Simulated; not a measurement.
# C5HF7: a spread of methods and bases, part 2 of 2

Gaussian basis; the settings change from run to run.

## (8) BLYP/aug-cc-pVDZ

Set apart from the defaults: charge +1, multiplicity 2, restricted open-shell orbitals, density fitting with def2-universal-jkfit.

in.yaml reads:

```yaml
crystal:
  periodic: [false, false, false]
  atoms:
    - {symbol: F, position_ang: [-1.454264, -2.013900, -0.920633]}
    - {symbol: C, position_ang: [-0.834764, -0.956764, -0.455101]}
    - {symbol: C, position_ang: [-1.346019, 0.249887, -0.272440]}
    - {symbol: C, position_ang: [-0.324624, 1.163919, 0.309006]}
    - {symbol: F, position_ang: [-0.274625, 2.349871, -0.323380]}
    - {symbol: F, position_ang: [-0.571569, 1.421730, 1.611681]}
    - {symbol: C, position_ang: [1.025093, 0.394039, 0.165418]}
    - {symbol: F, position_ang: [1.671188, 0.826718, -0.923609]}
    - {symbol: F, position_ang: [1.816487, 0.545570, 1.224979]}
    - {symbol: C, position_ang: [0.602404, -1.089947, -0.047202]}
    - {symbol: F, position_ang: [0.725648, -1.789794, 1.096001]}
    - {symbol: F, position_ang: [1.346765, -1.698943, -0.979515]}
    - {symbol: H, position_ang: [-2.361218, 0.562711, -0.470606]}
basis:
  gaussian: {orbitals: aug-cc-pVDZ, fitting: {mean_field: def2-universal-jkfit}}
total_charge: 1
magnetization: {spin_polarized: false, initial_magnetization: 1}
hamiltonian: {xc: {name: BLYP}}
```

The run is started by

```console
> dft run in.yaml --threads 4 --pin off --events-out ev --progress --plain --max-ram 66560MiB --backend cuda --devices 0, --max-vram 37GiB
```

What it wrote:

```text
Functional definition: BLYP
  name "BLYP"
  cite "Becke, Phys. Rev. A 38, 3098 (1988) doi:10.1103/PhysRevA.38.3098"
  cite "Lee, Yang & Parr, Phys. Rev. B 37, 785 (1988) doi:10.1103/PhysRevB.37.785"
  parameter beta = 0.0042
  parameter a = 0.04918
  parameter b = 0.132
  parameter c = 0.2533
  parameter d = 0.349
  exchange = b88_x(beta = beta)
  correlation = lyp_c(a = a, b = b, c = c, d = d)
932 factors; integrals over basis functions are off by at most 2.0e-1 eV
mean field evaluation 1: about -24195.3052 eV, gradient 7.6e1 eV
mean field evaluation 2: about -24195.2979 eV, gradient 7.6e1 eV
mean field evaluation 4: about -24203.4870 eV, gradient 3.5e1 eV
mean field evaluation 8: about -24206.1366 eV, gradient 1.2e1 eV
mean field evaluation 16: about -24206.7712 eV, gradient 1.4e-1 eV
mean field evaluation 32: about -24206.5443 eV, gradient 3.7e-1 eV
mean field evaluation 64: about -24181.0616 eV, gradient 8.8e1 eV
mean field -24206.77156993 eV, -889.5824472557 hartree, gradient 1.6e-5 eV, S^2 0.750000; 8 other end points of the search recorded, 0 dependent functions left out
reference -24206.77202635 eV, -889.5824640291 hartree; 47, 46 occupied and 238, 239 virtual orbitals, 932 factors
Total energy: -24206.77202635 eV, -889.5824640291 hartree
```

Run time: 15 s. Hardware: 1 × H100 (card shared with other runs) with 4 threads of AMD EPYC 7R13, shared host; peak host memory 0.86 GiB.

## (9) wB97/cc-pVTZ-DK

This run has unrestricted orbitals, atoms shaken by 0.15 Å.

in.yaml reads:

```yaml
crystal:
  periodic: [false, false, false]
  atoms:
    - {symbol: F, position_ang: [-1.290476, -1.879204, -1.067599]}
    - {symbol: C, position_ang: [-0.848158, -0.804763, -0.484759]}
    - {symbol: C, position_ang: [-1.241890, 0.184456, -0.245044]}
    - {symbol: C, position_ang: [-0.290430, 1.166667, 0.387592]}
    - {symbol: F, position_ang: [-0.423418, 2.171403, -0.572127]}
    - {symbol: F, position_ang: [-0.687831, 1.351224, 1.610536]}
    - {symbol: C, position_ang: [1.041768, 0.361127, -0.236625]}
    - {symbol: F, position_ang: [1.619517, 0.912517, -1.385133]}
    - {symbol: F, position_ang: [1.948808, 0.354648, 0.994520]}
    - {symbol: C, position_ang: [0.514673, -1.027168, -0.169084]}
    - {symbol: F, position_ang: [0.894065, -1.788676, 0.965010]}
    - {symbol: F, position_ang: [1.387066, -1.764372, -0.851177]}
    - {symbol: H, position_ang: [-2.376309, 0.407339, -0.573345]}
basis:
  gaussian: {orbitals: cc-pVTZ-DK}
magnetization: {spin_polarized: true, initial_magnetization: 0}
hamiltonian: {xc: {name: wB97}}
output: {forces: true}
```

The command is unchanged.

What it wrote:

```text
Functional definition: wB97
  name "wB97"
  cite "Chai & Head-Gordon, J. Chem. Phys. 128, 084106 (2008) doi:10.1063/1.2834918"
  cite "Becke, J. Chem. Phys. 107, 8554 (1997) doi:10.1063/1.475007"
  parameter omega = 0.4/bohr
  parameter cx1 = 1.13116
  parameter cx2 = -2.74915
  parameter cx3 = 12.0900
  parameter cx4 = -5.71642
  parameter css1 = -2.55352
  parameter css2 = 11.8926
  parameter css3 = -26.9452
  parameter css4 = 17.0927
  parameter cos1 = 3.99051
  parameter cos2 = -17.0066
  parameter cos3 = 1.07292
  parameter cos4 = 8.88211
  # The coefficients of nought are those of the uniform gas.
  exchange = spin_sum(e_x_unif_sr(omega)*poly(b97_u_x, 1, cx1, cx2, cx3, cx4)) + exact_x_lr(omega)
  correlation = spin_sum(e_c_pw_same_spin*poly(b97_u_same, 1, css1, css2, css3, css4))
      + integral(e_c_pw_opposite_spin*poly(b97_u_opposite, 1, cos1, cos2, cos3, cos4))
1907 factors; their error is unknown
508 factors; integrals over basis functions are off by at most 1.9e-5 eV
mean field evaluation 1: about -24227.6965 eV, gradient 5.0e1 eV
mean field evaluation 2: about -24227.7527 eV, gradient 5.5e1 eV
mean field evaluation 4: about -24235.6509 eV, gradient 2.3e0 eV
mean field evaluation 8: about -24235.6818 eV, gradient 7.0e-2 eV
mean field evaluation 16: about -24235.5732 eV, gradient 7.4e-4 eV
mean field -24235.57315014 eV, -890.6408858061 hartree, gradient 8.3e-5 eV, S^2 0.000000; 0 other end points of the search recorded, 0 dependent functions left out
the calculation of the forces begins
reference -24235.57314328 eV, -890.6408855541 hartree; 47, 47 occupied and 327, 327 virtual orbitals, 1907 factors
Total energy: -24235.57314328 eV, -890.6408855541 hartree
Relativity: scalar
Atom 0 at    -1.290476    -1.879204    -1.067599 Å, force    -2.380870    -1.611854    -1.250785 eV/Å
Atom 1 at    -0.848158    -0.804763    -0.484759 Å, force     9.933333   -24.834939    -5.655237 eV/Å
Atom 2 at    -1.241890     0.184456    -0.245044 Å, force   -14.700187    23.838189     4.833791 eV/Å
Atom 3 at    -0.290430     1.166667     0.387592 Å, force    -0.711221    -2.359780    -6.875803 eV/Å
Atom 4 at    -0.423418     2.171403    -0.572127 Å, force     0.135419     1.821575     1.902500 eV/Å
Atom 5 at    -0.687831     1.351224     1.610536 Å, force     1.405179     1.428306     1.098272 eV/Å
Atom 6 at     1.041768     0.361127    -0.236625 Å, force     2.513417     3.715649     6.522127 eV/Å
Atom 7 at     1.619517     0.912517    -1.385133 Å, force    -1.564068    -1.861464     3.129882 eV/Å
Atom 8 at     1.948808     0.354648     0.994520 Å, force    -0.725639     0.886262    -3.438741 eV/Å
Atom 9 at     0.514673    -1.027168    -0.169084 Å, force     6.490717    -2.660896     1.613388 eV/Å
Atom 10 at     0.894065    -1.788676     0.965010 Å, force    -3.177348     2.058135     2.504040 eV/Å
Atom 11 at     1.387066    -1.764372    -0.851177 Å, force     0.040424    -0.559408    -5.625766 eV/Å
Atom 12 at    -2.376309     0.407339    -0.573345 Å, force     2.740844     0.140227     1.242332 eV/Å
Dipole moment:    -0.656457     0.234726    -0.154721 e Å
```

Run time: 14 s. Hardware: 1 × H100 (card shared with other runs) with 4 threads of AMD EPYC 7R13, shared host; peak host memory 1.1 GiB.

Largest force 28.420 eV/Å, dipole 3.43 D, ⟨S²⟩ 0.000.

## (10) SPW92/STO-3G

Options: the search for lower states set to full.

in.yaml reads:

```yaml
crystal:
  periodic: [false, false, false]
  atoms:
    - {symbol: F, position_ang: [-1.454264, -2.013900, -0.920633]}
    - {symbol: C, position_ang: [-0.834764, -0.956764, -0.455101]}
    - {symbol: C, position_ang: [-1.346019, 0.249887, -0.272440]}
    - {symbol: C, position_ang: [-0.324624, 1.163919, 0.309006]}
    - {symbol: F, position_ang: [-0.274625, 2.349871, -0.323380]}
    - {symbol: F, position_ang: [-0.571569, 1.421730, 1.611681]}
    - {symbol: C, position_ang: [1.025093, 0.394039, 0.165418]}
    - {symbol: F, position_ang: [1.671188, 0.826718, -0.923609]}
    - {symbol: F, position_ang: [1.816487, 0.545570, 1.224979]}
    - {symbol: C, position_ang: [0.602404, -1.089947, -0.047202]}
    - {symbol: F, position_ang: [0.725648, -1.789794, 1.096001]}
    - {symbol: F, position_ang: [1.346765, -1.698943, -0.979515]}
    - {symbol: H, position_ang: [-2.361218, 0.562711, -0.470606]}
basis:
  gaussian: {orbitals: STO-3G}
hamiltonian: {xc: {name: SPW92}}
scf: {lower_state_search: full}
output: {forces: true}
```

The run is started by

```console
> dft run in.yaml --threads 4 --pin off --events-out ev --progress --plain --max-ram 66560MiB --backend cpu
```

What it wrote:

```text
Functional definition: SPW92
  name "SPW92"
  cite "Dirac, Proc. Camb. Phil. Soc. 26, 376 (1930) doi:10.1017/S0305004100016108"
  cite "Slater, Phys. Rev. 81, 385 (1951) doi:10.1103/PhysRev.81.385"
  cite "Perdew & Wang, Phys. Rev. B 45, 13244 (1992) doi:10.1103/PhysRevB.45.13244"
  exchange = slater_x
  correlation = pw_c
909 factors; integrals over basis functions are off by at most 3.5e-5 eV
mean field evaluation 1: about -23703.6417 eV, gradient 3.2e1 eV
mean field evaluation 2: about -23703.4087 eV, gradient 3.2e1 eV
mean field evaluation 4: about -23706.2593 eV, gradient 8.1e0 eV
mean field evaluation 8: about -23706.4672 eV, gradient 2.0e-1 eV
mean field evaluation 16: about -23706.4674 eV, gradient 1.5e-5 eV
mean field -23706.46735514 eV, -871.1966064808 hartree, gradient 1.5e-5 eV, S^2 0.000000; 0 other end points of the search recorded, 0 dependent functions left out
the calculation of the forces begins
reference -23706.46736760 eV, -871.1966069387 hartree; 47, 47 occupied and 14, 14 virtual orbitals, 909 factors
Total energy: -23706.46736760 eV, -871.1966069387 hartree
Atom 0 at    -1.454264    -2.013900    -0.920633 Å, force    -1.198909    -2.034975    -0.921450 eV/Å
Atom 1 at    -0.834764    -0.956764    -0.455101 Å, force    -0.872570    -0.166689    -0.336010 eV/Å
Atom 2 at    -1.346019     0.249887    -0.272440 Å, force    -1.145756     0.591258    -0.224664 eV/Å
Atom 3 at    -0.324624     1.163919     0.309006 Å, force    -1.023957     0.172454    -0.033337 eV/Å
Atom 4 at    -0.274625     2.349871    -0.323380 Å, force     0.265005     2.523088    -1.643298 eV/Å
Atom 5 at    -0.571569     1.421730     1.611681 Å, force    -0.456324     0.366902     2.899924 eV/Å
Atom 6 at     1.025093     0.394039     0.165418 Å, force    -0.043464    -0.009106    -0.162600 eV/Å
Atom 7 at     1.671188     0.826718    -0.923609 Å, force     1.480041     1.054908    -2.784756 eV/Å
Atom 8 at     1.816487     0.545570     1.224979 Å, force     1.756467     0.286324     2.887120 eV/Å
Atom 9 at     0.602404    -1.089947    -0.047202 Å, force    -0.163616    -0.263298     0.121382 eV/Å
Atom 10 at     0.725648    -1.789794     1.096001 Å, force     0.215956    -1.443007     2.743148 eV/Å
Atom 11 at     1.346765    -1.698943    -0.979515 Å, force     1.772531    -1.239571    -2.424193 eV/Å
Atom 12 at    -2.361218     0.562711    -0.470606 Å, force    -0.585405     0.161711    -0.121266 eV/Å
Dipole moment:    -0.144608    -0.106637    -0.073636 e Å
```

Run time: 1.5 s. Hardware: 4 threads of AMD EPYC 7R13, shared host.

Largest force 3.392 eV/Å, dipole 0.93 D.

## (11) All runs side by side

| level | charge | multiplicity | geometry | functions | energy (eV) | time |
| --- | --- | --- | --- | --- | --- | --- |
| LC-wPBE/6-31G* | -1 | 2 | relaxed | 182 | -24202.679 | 37 s |
| HSE06/pcseg-2 | 0 | 1 | relaxed, point charge | 374 | -24203.301 | 6 s |
| r2SCANh/x2c-TZVPPall | 0 | 1 | relaxed | 386 | -24235.665 | 6.5 s |
| RPBE/6-31G | 0 | 1 | relaxed, point charge | 110 | -24228.203 | 2 s |
| revPBE0/6-31G | 0 | 1 | shaken | 110 | -24194.007 | 1.8 s |
| HF/def2-SVPD | 0 | 1 | relaxed | 269 | -24090.171 | 11 s |
| BLYP/aug-cc-pVDZ | 1 | 2 | relaxed | 285 | -24206.772 | 15 s |
| wB97/cc-pVTZ-DK | 0 | 1 | shaken | 374 | -24235.573 | 14 s |
| SPW92/STO-3G | 0 | 1 | relaxed | 61 | -23706.467 | 1.5 s |

## (12) Results

What follows sums up all 2 parts.

| quantity | value |
| --- | --- |
| runs | 9 |
| quickest | SPW92/STO-3G, 1.5 s |
| slowest | LC-wPBE/6-31G*, 37 s |
| spread of total energies, same state and geometry | 529.2 eV |
| dipole, same state and geometry | 0.93 to 2.62 D |

In words: Run time spans a factor of 25, from SPW92/STO-3G to LC-wPBE/6-31G*. The jobs differ in tasks and options as well as level. The totals spread over 529 eV; they can't be compared across methods or bases. At the PBE0-D4/def2-TZVP geometry and in the same state, the sound runs without point charges leave forces up to 3.39 eV/Å (SPW92/STO-3G), against 28.4 eV/Å where the atoms were moved. At that geometry and state the dipole changes by 181 % between the lowest and highest value.
